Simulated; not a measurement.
# NaLu2Pd2: a trial structure relaxed, part 3 of 3

The task: take a trial cell of NaLu2Pd2 to zero force and stress.

DFT PBE, scalar-relativistic, plane waves, PAW.

## 4. Spin check on a coarse mesh

Input file input.yaml:

```yaml
crystal:
  lattice:
    - [4.4419678554, 0.0, 0.0]
    - [-2.2209839277, 3.8468570056, 0.0]
    - [0.0, 0.0, 8.5520842361]
  atoms:
    - { symbol: Na, position: [0.6666666667, 0.3333333333, 0.5] }
    - { symbol: Lu, position: [0.0, 0.0, 0.18329358] }
    - { symbol: Lu, position: [0.0, 0.0, 0.81670642] }
    - { symbol: Pd, position: [0.3333333333, 0.6666666667, 0.0], spin: 1.0 }
    - { symbol: Pd, position: [0.6666666667, 0.3333333333, 0.0], spin: 1.0 }
basis:
  ecutwfc: 420
kpoints:
  mp_grid: { grid: [6, 6, 2] }
hamiltonian:
  xc: pbe
scf:
  occupations: { method: gaussian, width: 0.1 }
  lower_state_search: "off"
output:
  forces: true
  stress: true
  eigenvalues: true
  populations: true
magnetization:
  spin_polarized: true
```

Started as:

```console
dft run input.yaml --threads 1 --pin off --max-ram 2560MiB --backend cpu --events-out ev --progress --plain --runs-dir out
```

What it wrote, cut to the lines that bear on the results:

```text
[...]
SCF converged after 23 iterations
Magnetization: -0.0000 μB (47.5000 up, 47.5000 down)
Absolute magnetization: 0.0001 μB (∫|ρ↑−ρ↓|, with the PAW one-centre terms)
Spin contamination: 0.0000 ħ² per cell (⟨S²⟩ above its minimum at these occupations)
[...]
        0.000000      -0.139557      -0.000000
        0.000000      -0.000000       0.016763
  P = ⅓ Tr σ = -0.0875 GPa (-0.875 kbar)
--- Band table (eV; the first three rows and the last of 28) ---
[...]
--- Löwdin populations: 5 sites ---
  site symbol       q [e]    m [muB]
     0     Na      8.9615    -0.0000
     1     Lu     25.2567    -0.0000
     2     Lu     25.2567    -0.0000
     3     Pd     17.3046    -0.0000
     4     Pd     17.3000    -0.0000
  spilling = 0.009689 (of n_electrons = 95.000000)
```

It took 68 s on 1 thread of Arm Neoverse V2, shared host; peak memory 0.47 GiB.

Per atom:

| atom | Löwdin electrons |
| --- | --- |
| Na1 | 8.96 |
| Lu2 | 25.26 |
| Lu3 | 25.26 |
| Pd4 | 17.30 |
| Pd5 | 17.30 |

The Löwdin counts miss 0.92 of the 95 electrons, which the atomic orbitals do not span, so they are no charges.

The same cell is solved with trial moments on Pd. The largest site moment that stays is 0.00 μB and the cell's total 0.00 μB. The workflow keeps spin only above 0.25 μB on a site, so the next run goes without spin.

## 5. Relaxation on the finer mesh

The end of the coarse run is made exact in the group found at a tolerance of 0.06 Å and reduced to its primitive cell.

Input file input.yaml:

```yaml
crystal:
  lattice:
    - [4.4419678554, 0.0, 0.0]
    - [-2.2209839277, 3.8468570056, 0.0]
    - [0.0, 0.0, 8.5520842361]
  atoms:
    - { symbol: Na, position: [0.6666666667, 0.3333333333, 0.5] }
    - { symbol: Lu, position: [0.0, 0.0, 0.18329358] }
    - { symbol: Lu, position: [0.0, 0.0, 0.81670642] }
    - { symbol: Pd, position: [0.3333333333, 0.6666666667, 0.0] }
    - { symbol: Pd, position: [0.6666666667, 0.3333333333, 0.0] }
basis:
  ecutwfc: 420
kpoints:
  mp_grid: { grid: [12, 12, 6] }
hamiltonian:
  xc: pbe
scf:
  occupations: { method: gaussian, width: 0.1 }
output:
  forces: true
  stress: true
  eigenvalues: true
relax:
  adjacent_minimum: "off"
  f_tol: 0.01
  max_steps: 80
  cell: { stress_tol: 0.05 }
```

Started as:

```console
dft run input.yaml --threads 1 --pin off --max-ram 2560MiB --backend cpu --events-out ev --progress --plain --runs-dir out
```

What it wrote:

```text
Warning: RAYON_NUM_THREADS=1 ignored (pool sized by the plan → 1); use --threads N
[... 10 set-up lines as earlier in the session ...]
Crystal: 5 atoms, lattice volume = 146.135 Å³
Basis set: ecut = 420 eV, 2915 PW (Γ), exchange–correlation on 60×60×120 points (8 copies of the dense FFT grid, shifted against one another)
Bands: 57, of which v1, the nominal top of the filled ones, is band 48 counted from 1 (47 counted from 0)
[... 1 set-up line as earlier in the session ...]
Space group: P-6m2 (ITA 187), of the structure as read, at distance tolerance 5.3e-5 Å
k-points: 76 of 864 (time reversal used)
[... 10 set-up lines as earlier in the session ...]
SCF iter   1: F=—  HF=-44898.313766 eV  |F-HF|=—  |Δ(HF+E_count)|=         —  Δρ=3.99e-3  dr2=8.61e-2  ethr=1.77e-3  ⟨swp⟩=5.9  Hψ=16799  notcnv=0
preconditioner: auto → LDOS  [metal: Δε(μ)=0.028 eV  Ē_g=11.883 eV  σ=0.100 eV  W_gap=0.16  n_scr=36 (ndim 8)  ℏωp=26.2 eV  f_vac=0.132  D(μ)=3.36/eV (n_scr^D=22)  β→1.0]
SCF iter   2: F=—  HF=-44898.306768 eV  |F-HF|=—  |Δ(HF+E_count)|=   7.00e-3  Δρ=2.31e-3  dr2=5.97e-3  ethr=9.06e-5  ⟨swp⟩=2.9  Hψ=9332  notcnv=0  defer=202
SCF iter   3: F=—  HF=-44898.295116 eV  |F-HF|=—  |Δ(HF+E_count)|=   1.17e-2  Δρ=8.00e-4  dr2=8.71e-4  ethr=6.29e-6  ⟨swp⟩=3.0  Hψ=8583  notcnv=0  defer=202
SCF iter   4: F=—  HF=-44898.295134 eV  |F-HF|=—  |Δ(HF+E_count)|=   1.78e-5  Δρ=3.38e-4  dr2=2.49e-4  ethr=9.17e-7  ⟨swp⟩=2.0  Hψ=8539  notcnv=0  defer=113
SCF iter   5: F=—  HF=-44898.295136 eV  |F-HF|=—  |Δ(HF+E_count)|=   1.48e-6  Δρ=1.35e-4  dr2=3.01e-5  ethr=2.62e-7  ⟨swp⟩=2.0  Hψ=6445  notcnv=0  defer=113
SCF iter   6: F=—  HF=-44898.295151 eV  |F-HF|=—  |Δ(HF+E_count)|=   1.51e-5  Δρ=4.30e-5  dr2=2.47e-6  ethr=3.17e-8  ⟨swp⟩=2.0  Hψ=7200  notcnv=0  defer=113
SCF iter   7: F=—  HF=-44898.295153 eV  |F-HF|=—  |Δ(HF+E_count)|=   2.03e-6  Δρ=1.89e-5  dr2=6.83e-7  ethr=2.60e-9  ⟨swp⟩=2.4  Hψ=7590  notcnv=0  defer=113
SCF iter   8: F=-44898.295153 eV  HF=-44898.295153 eV  |F-HF|=3.81e-9  |Δ(HF+E_count)|=   5.74e-8  Δρ=5.70e-6  dr2=5.00e-8  ethr=1.05e-10  ⟨swp⟩=11.7  Hψ=29178  notcnv=0
SCF 1 converged in 8 iterations: F = -44898.295153 eV  dr2 = 5.00e-8
relax step   1: F+E_penalty+E_count = -44898.29515286 eV  Δ(F+E_penalty+E_count) = +0.000e0 eV  max|allowed force component| = 2.252e-2 eV/Å  Δτ_max = 0.0000 Å  P = -0.067 GPa  Ω = 146.135 Å³  (8 SCF iters, dr2 threshold 1.00e-7 eV, accepted)
Crystal: 5 atoms, lattice volume = 145.881 Å³
[... 2 set-up lines as earlier in the session ...]
iter 1 solved again at ethr=7.05e-6 eV; its pass at ethr=3.10e-3 eV (dr2=6.70e-3 eV) is discarded
SCF iter   1: F=—  HF=-44898.296116 eV  |F-HF|=—  |Δ(HF+E_count)|=         —  Δρ=1.00e-3  dr2=6.68e-3  ethr=7.05e-6  ⟨swp⟩=2.0  Hψ=16849  notcnv=0
preconditioner: auto → LDOS  [metal: Δε(μ)=0.018 eV  Ē_g=11.858 eV  σ=0.100 eV  W_gap=0.10  n_scr=36 (ndim 8)  ℏωp=26.3 eV  f_vac=0.134  D(μ)=3.33/eV (n_scr^D=22)  β→1.0]
SCF iter   2: F=—  HF=-44898.295779 eV  |F-HF|=—  |Δ(HF+E_count)|=   3.37e-4  Δρ=1.11e-3  dr2=1.98e-3  ethr=7.03e-6  ⟨swp⟩=2.2  Hψ=7840  notcnv=0
SCF iter   3: F=—  HF=-44898.295382 eV  |F-HF|=—  |Δ(HF+E_count)|=   3.97e-4  Δρ=2.52e-4  dr2=7.52e-5  ethr=2.09e-6  ⟨swp⟩=2.0  Hψ=6564  notcnv=0
SCF iter   4: F=—  HF=-44898.295363 eV  |F-HF|=—  |Δ(HF+E_count)|=   1.89e-5  Δρ=8.15e-5  dr2=1.07e-5  ethr=7.92e-8  ⟨swp⟩=2.6  Hψ=8010  notcnv=0
SCF iter   5: F=—  HF=-44898.295370 eV  |F-HF|=—  |Δ(HF+E_count)|=   7.52e-6  Δρ=2.08e-5  dr2=8.53e-7  ethr=1.12e-8  ⟨swp⟩=2.1  Hψ=8034  notcnv=0
SCF iter   6: F=—  HF=-44898.295370 eV  |F-HF|=—  |Δ(HF+E_count)|=   2.86e-7  Δρ=1.19e-5  dr2=2.63e-7  ethr=8.98e-10  ⟨swp⟩=3.0  Hψ=9341  notcnv=0
SCF iter   7: F=-44898.295370 eV  HF=-44898.295370 eV  |F-HF|=4.39e-9  |Δ(HF+E_count)|=   3.41e-8  Δρ=4.42e-6  dr2=2.95e-8  ethr=3.34e-11  ⟨swp⟩=7.1  Hψ=27093  notcnv=0
SCF 2 converged in 7 iterations: F = -44898.295370 eV  dr2 = 2.95e-8
relax step   2: F+E_penalty+E_count = -44898.29536986 eV  Δ(F+E_penalty+E_count) = -2.170e-4 eV  max|allowed force component| = 1.119e-2 eV/Å  Δτ_max = 0.0050 Å  P = -0.049 GPa  Ω = 145.881 Å³  energy of the carried Pulay correction = +5.803e-5 eV  (7 SCF iters, dr2 threshold 3.17e-8 eV, accepted)
Crystal: 5 atoms, lattice volume = 145.757 Å³
iter 1 solved again at ethr=1.55e-7 eV; its pass at ethr=3.10e-3 eV (dr2=1.47e-4 eV) is discarded
SCF iter   1: F=—  HF=-44898.295458 eV  |F-HF|=—  |Δ(HF+E_count)|=         —  Δρ=2.29e-4  dr2=1.63e-4  ethr=1.55e-7  ⟨swp⟩=2.0  Hψ=18522  notcnv=0
preconditioner: auto → LDOS  [metal: Δε(μ)=0.014 eV  Ē_g=11.864 eV  σ=0.100 eV  W_gap=0.08  n_scr=36 (ndim 8)  ℏωp=26.3 eV  f_vac=0.133  D(μ)=3.35/eV (n_scr^D=22)  β→1.0]
SCF iter   2: F=—  HF=-44898.295457 eV  |F-HF|=—  |Δ(HF+E_count)|=   1.39e-6  Δρ=2.60e-4  dr2=1.09e-4  ethr=1.55e-7  ⟨swp⟩=2.0  Hψ=7614  notcnv=0
SCF iter   3: F=—  HF=-44898.295437 eV  |F-HF|=—  |Δ(HF+E_count)|=   1.97e-5  Δρ=1.76e-5  dr2=5.40e-7  ethr=1.15e-7  ⟨swp⟩=2.2  Hψ=7066  notcnv=0
SCF iter   4: F=—  HF=-44898.295441 eV  |F-HF|=—  |Δ(HF+E_count)|=   3.87e-6  Δρ=1.05e-5  dr2=9.84e-8  ethr=5.69e-10  ⟨swp⟩=3.2  Hψ=11035  notcnv=0
SCF iter   5: F=—  HF=-44898.295441 eV  |F-HF|=—  |Δ(HF+E_count)|=   3.29e-8  Δρ=4.52e-6  dr2=4.50e-8  ethr=2.09e-11  ⟨swp⟩=9.1  Hψ=27387  notcnv=0
SCF iter   6: F=-44898.295441 eV  HF=-44898.295441 eV  |F-HF|=1.83e-8  |Δ(HF+E_count)|=   1.91e-8  Δρ=2.69e-6  dr2=1.81e-8  ethr=2.09e-11  ⟨swp⟩=5.0  Hψ=22677  notcnv=0
SCF 3 converged in 6 iterations: F = -44898.295441 eV  dr2 = 1.81e-8
relax step   3: F+E_penalty+E_count = -44898.29544074 eV  Δ(F+E_penalty+E_count) = -7.087e-5 eV  max|allowed force component| = 2.786e-3 eV/Å  Δτ_max = 0.0005 Å  P = -0.001 GPa  Ω = 145.757 Å³  energy of the carried Pulay correction = +8.635e-5 eV  (6 SCF iters, dr2 threshold 1.98e-8 eV, accepted)
Initial wavefunctions: pseudopotential atomic-orbital guess (no wavefunctions were taken with the density)
iter 1 solved again at ethr=1.33e-7 eV; its pass at ethr=3.10e-3 eV (dr2=1.26e-4 eV) is discarded
SCF iter   1: F=—  HF=-44898.295344 eV  |F-HF|=—  |Δ(HF+E_count)|=         —  Δρ=5.38e-6  dr2=2.66e-8  ethr=1.33e-7  ⟨swp⟩=5.7  Hψ=35354  notcnv=0
eigensolver tolerance schedule: the retry pair's looser diagonalisation over-reported the residual by 4745.34 of it (diagonalisation noise at 0.25 of the residual, at the tolerance the schedule requests for it); recorded, not acted on — ethr = c·dr2/N_el stays at c = 1.0e-1
preconditioner: auto → LDOS  [metal: Δε(μ)=0.012 eV  Ē_g=11.864 eV  σ=0.100 eV  W_gap=0.07  n_scr=36 (ndim 8)  ℏωp=26.3 eV  f_vac=0.133  D(μ)=3.35/eV (n_scr^D=22)  β→1.0]
SCF iter   2: F=—  HF=-44898.295350 eV  |F-HF|=—  |Δ(HF+E_count)|=   5.98e-6  Δρ=7.83e-6  dr2=6.51e-8  ethr=2.80e-11  ⟨swp⟩=4.2  Hψ=14642  notcnv=0
SCF iter   3: F=—  HF=-44898.295350 eV  |F-HF|=—  |Δ(HF+E_count)|=   6.02e-8  Δρ=1.54e-6  dr2=3.71e-9  ethr=2.80e-11  ⟨swp⟩=3.0  Hψ=8857  notcnv=0
SCF iter   4: F=—  HF=-44898.295350 eV  |F-HF|=—  |Δ(HF+E_count)|=   1.59e-9  Δρ=8.49e-7  dr2=1.04e-9  ethr=3.91e-12  ⟨swp⟩=2.7  Hψ=10044  notcnv=0
SCF iter   5: F=—  HF=-44898.295350 eV  |F-HF|=—  |Δ(HF+E_count)|=  1.60e-10  Δρ=1.49e-7  dr2=6.44e-11  ethr=1.10e-12  ⟨swp⟩=2.0  Hψ=6785  notcnv=0
SCF iter   6: F=-44898.295350 eV  HF=-44898.295350 eV  |F-HF|=7.28e-12  |Δ(HF+E_count)|=  2.18e-11  Δρ=8.55e-8  dr2=1.04e-11  ethr=1.00e-12  ⟨swp⟩=6.9  Hψ=22406  notcnv=0
SCF 4 converged in 6 iterations: F = -44898.295350 eV  dr2 = 1.04e-11
relax step   4: F+E_penalty+E_count = -44898.29534964 eV  Δ(F+E_penalty+E_count) = +9.110e-5 eV  max|allowed force component| = 2.885e-3 eV/Å  Δτ_max = 0.0000 Å  P = -0.001 GPa  Ω = 145.757 Å³  stress off target by 3.33e-2 GPa  SCF on the basis re-selected at this cell (its energy is not comparable with the rows above)  (6 SCF iters)
basis re-selected at this cell: Δ(F+E_penalty+E_count) = +9.110e-5 eV, ΔP = +0.000 GPa vs the last step (what re-selecting the basis moved, of the pressure what is left beyond the Pulay correction that the steps carried, after the strain that the cell walked since its last selection, with what the two solves' SCF thresholds leave and, on support functions, any second-order correction that the steps lacked; it is no measure of the basis error at this ecutwfc). This SCF's stress stands 3.33e-2 GPa from its target on what of the cell is left free (relax.cell.stress_tol is 5.00e-2 GPa) and its largest allowed force component is 2.89e-3 eV/Å (relax.f_tol is 1.00e-2 eV/Å): within both
SCF converged after 6 iterations
Free energy (F): -44898.295350 eV
Harris-Foulkes:  -44898.295350 eV  (|F-HF|=7.28e-12)
Internal energy: -44898.278596 eV  (E = F + TS)
E sigma→0 (E₀):  -44898.286973 eV
Entropy (-TS):   -0.016754 eV (-3.351 meV/atom)
Fermi energy:    9.815494 eV
--- Per-component energies (eV) ---
  E_band       = -1064.642677
  E_kinetic    = 1980.809885
  E_local      = -28536.143281  (includes V_loc(G=0)·N_el)
  E_nonlocal   = 1701.470217
  E_hartree    = 12385.040628
  E_xc         = -810.707342
  E_vxc        = -987.164066  (∫ρ·V_xc dr)
  E_paw        = -22511.985698  (= ΣΔE_a)
  E_vpaw       = 6.303232  (= ΣTr[D̂ρ^β])
  E_aug_tail   = 0.000430  (compensation charges beyond the density's cutoff)
  E_ewald      = -9106.763434
  E_smearing   = -0.016754  (= −TS)
  E_closure    = -0.000000  (closes the sum)
  Σ components = -44898.295350   (vs F -44898.295350, Δ=0.00e0)
--- Forces (eV/Å), atoms counted from 1 ---
  atom   1  Na    -0.00000000    -0.00000000    -0.00000000
  atom   2  Lu     0.00000000     0.00000000     0.00288545
  atom   3  Lu    -0.00000000    -0.00000000    -0.00288545
  atom   4  Pd    -0.00000000    -0.00000000    -0.00000000
  atom   5  Pd    -0.00000000     0.00000000     0.00000000
  max |Σ_I F_I| component: 1.65e-17 eV/Å
--- Stress (GPa, compression-positive) ---
        0.015845      -0.000000      -0.000000
        0.000000       0.015845       0.000000
       -0.000000       0.000000      -0.033304
  P = ⅓ Tr σ = -0.0005 GPa (-0.005 kbar)
--- Band table (eV; the first three rows and the last of 76) ---
  k-point 0: bands = ["-74.8020", "-74.7214", "-47.2684", "-47.2523", "-42.8838", "-40.6719", "-40.6719", "-40.5016", "-40.4184", "-40.3653", "-40.3653", "-18.1225", "-17.8963", "-17.8963", "-17.8622", "-17.8622", "-17.8130", "-14.8147", "-14.8004", "-14.8004", "3.5066", "3.9832", "3.9832", "3.9880", "4.0162", "4.0162", "4.0193", "4.0193", "4.0259", "4.0275", "4.0356", "4.0368", "4.0368", "4.0498", "4.0515", "5.6940", "5.8625", "5.8625", "6.0497", "6.0497", "6.5425", "6.5425", "6.7864", "7.7185", "7.7185", "7.8933", "8.0203", "10.7602", "10.7602", "11.1141", "11.8149", "12.5860", "12.5860", "12.9150", "12.9150", "13.3963", "13.3963"]
  k-point 1: bands = ["-74.8020", "-74.7214", "-47.2684", "-47.2523", "-42.8838", "-40.6719", "-40.6719", "-40.5016", "-40.4184", "-40.3653", "-40.3653", "-18.1224", "-17.8962", "-17.8962", "-17.8622", "-17.8622", "-17.8131", "-14.8147", "-14.8004", "-14.8004", "3.5192", "3.9833", "3.9833", "3.9884", "4.0162", "4.0162", "4.0193", "4.0193", "4.0259", "4.0273", "4.0356", "4.0367", "4.0367", "4.0498", "4.0515", "5.7075", "5.8624", "5.8624", "6.0500", "6.0500", "6.5426", "6.5426", "6.6000", "7.7184", "7.7184", "7.8937", "8.3013", "10.7645", "10.7645", "11.1166", "11.5666", "12.6156", "12.6156", "12.9004", "12.9004", "13.3360", "13.3360"]
  k-point 2: bands = ["-74.8020", "-74.7214", "-47.2684", "-47.2523", "-42.8838", "-40.6719", "-40.6719", "-40.5016", "-40.4184", "-40.3653", "-40.3653", "-18.1222", "-17.8962", "-17.8962", "-17.8623", "-17.8623", "-17.8133", "-14.8147", "-14.8004", "-14.8004", "3.5453", "3.9834", "3.9834", "3.9892", "4.0161", "4.0161", "4.0194", "4.0194", "4.0259", "4.0269", "4.0356", "4.0365", "4.0365", "4.0498", "4.0515", "5.7472", "5.8622", "5.8622", "6.0505", "6.0505", "6.3133", "6.5426", "6.5426", "7.7183", "7.7183", "7.8941", "8.8412", "10.7731", "10.7731", "10.9032", "11.2586", "12.6919", "12.6919", "12.8711", "12.8711", "13.2020", "13.2020"]
  k-point 75: bands = ["-74.7817", "-74.7418", "-47.2685", "-47.2516", "-42.8837", "-40.7064", "-40.5358", "-40.5031", "-40.4836", "-40.4372", "-40.3294", "-18.1150", "-17.9129", "-17.9127", "-17.8768", "-17.8768", "-17.8131", "-14.8142", "-14.8033", "-14.8032", "3.9839", "3.9851", "3.9852", "3.9947", "3.9948", "4.0010", "4.0145", "4.0309", "4.0309", "4.0354", "4.0357", "4.0368", "4.0379", "4.0420", "4.6932", "5.5027", "5.7103", "5.7130", "6.6632", "6.6840", "6.9722", "7.0342", "7.9657", "7.9670", "8.2527", "8.2697", "9.2280", "9.5114", "9.7069", "9.8638", "11.1569", "11.3483", "11.7034", "11.8875", "11.9884", "13.4118", "13.6114"]
--- Relaxed structure (3 steps of the walk, 3 accepted, 1 SCFs on fresh bases) ---
  F+E_penalty+E_count = -44898.29534964 eV   max|allowed force component| = 2.885e-3 eV/Å   (the final SCF, on the basis selected at the relaxed cell)
  cell:  # Å, volume = 145.7571 Å³
    - [4.437433966063544, -2.516814175742331e-19, 1.286789279549538e-19]
    - [-2.218716983031772, 3.8429305422269637, -6.433946397747717e-20]
    - [2.477444833239253e-19, -8.33866857697584e-34, 8.54742439248838]
  atoms:
    - { symbol: Na, position: [0.6666666666666666, 0.33333333333333326, 0.5] }
    - { symbol: Lu, position: [-3.3325653289353195e-17, -1.480297366145334e-17, 0.18382586129806466] }
    - { symbol: Lu, position: [-3.328772818880243e-17, -1.480297366145334e-17, 0.8161741387019354] }
    - { symbol: Pd, position: [0.33333333333333326, 0.6666666666666666, 1.3199388199358178e-35] }
    - { symbol: Pd, position: [0.6666666666666666, 0.33333333333333326, -1.2037062152420224e-35] }
```

Run time: 4.7 min. Hardware: 1 thread of Arm Neoverse V2, shared host; peak memory 0.69 GiB.

Step by step:

| step | energy from step 1 (eV/cell) | largest force component (eV/Å) | pressure (GPa) | volume (Å³) |
| --- | --- | --- | --- | --- |
| 1 | 0.0000 | 0.0225 | -0.07 | 146.13 |
| 2 | -0.0002 | 0.0112 | -0.05 | 145.88 |
| 3 | -0.0003 | 0.0028 | 0.00 | 145.76 |
| 4 | -0.0002 | 0.0029 | 0.00 | 145.76 |

Step 1 is the start. Step 4 repeats the geometry before it on a plane-wave basis chosen anew for that cell, so its energy need not be comparable with the rows above.

|  | before | after | change |
| --- | --- | --- | --- |
| a (Å) | 4.442 | 4.437 | -0.1 % |
| b (Å) | 4.442 | 4.437 | -0.1 % |
| c (Å) | 8.552 | 8.547 | -0.1 % |
| volume (Å³/atom) | 29.23 | 29.15 | -0.3 % |
| shortest distance (Å) | 2.565 | 2.562 | -0.1 % |
| space group (0.01 Å) | P-6m2 | P-6m2 | same |

The run keeps the 12 symmetry operations of the start, so it could not have lowered the symmetry.

## 6. The same system, input altered

Input file input.yaml:

```yaml
crystal:
  lattice:
    - [4.4374339661, 0.0, 0.0]
    - [-2.218716983, 3.8429305422, 0.0]
    - [0.0, 0.0, 8.5474243925]
  atoms:
    - { symbol: Na, position: [0.6666666667, 0.3333333333, 0.5] }
    - { symbol: Lu, position: [0.0, 0.0, 0.1838258613] }
    - { symbol: Lu, position: [0.0, 0.0, 0.8161741387] }
    - { symbol: Pd, position: [0.3333333333, 0.6666666667, 0.0] }
    - { symbol: Pd, position: [0.6666666667, 0.3333333333, 0.0] }
basis:
  ecutwfc: 420
kpoints:
  mp_grid: { grid: [12, 12, 6] }
hamiltonian:
  xc: pbe
scf:
  max_iter: 60
output:
  forces: true
  eigenvalues: true
  stress: true
```

Started as:

```console
dft run input.yaml --threads 1 --pin off --max-ram 2560MiB --backend cpu --events-out ev --progress --plain --runs-dir out
```

What it wrote:

```text
Error: YAML parse error: `scf.occupations.method` is required: fixed only where the cell keeps a band gap throughout the run, explicit beside scf.occupations.values (under evaluate: without them), else a smearing such as fermi_dirac (scf.occupations.width is optional; its entry in the input reference gives the default)
```

Wall time 0.02 s (1 thread of Arm Neoverse V2, shared host); peak memory 0.022 GiB.

## 7. Why it ended so

The program refused the input before any cycle. It says: «`scf.occupations.method` is required: fixed only where the cell keeps a band gap throughout the run, explicit beside scf.occupations.values (under evaluate: without them) ...»

Look at the input: scf.occupations.method is missing; scf.occupations.width is missing. A block that this kind of run needs isn't there.

The cure: set scf.occupations.method to gaussian and scf.occupations.width to 0.1.

## 8. Summary of results

What follows sums up all 3 parts. Changes of volume or cell count from the first structure of part 1.

| quantity | value |
| --- | --- |
| symmetry at the end (tolerance 0.05 Å) | space group P-6m2 (No. 187) |
| conventional cell | a = 4.437 Å, b = 4.437 Å, c = 8.547 Å, α = 90.00°, β = 90.00°, γ = 120.00° |
| volume | 29.15 Å³/atom |
| energy over the elements | -0.26 eV/atom |
| gap on the mesh | none (metal) |

In words: The space group P-6m2 (No. 187) is kept, and the volume per atom grows by 46.6 % from the first guess. It lies below the elements, which doesn't yet make it stable: competing phases were not computed in this session. No finished test with a distortion of lower symmetry is shown, so the end may be a saddle point. Spin-orbit coupling is left out for Lu. Other magnetic orders were not searched.
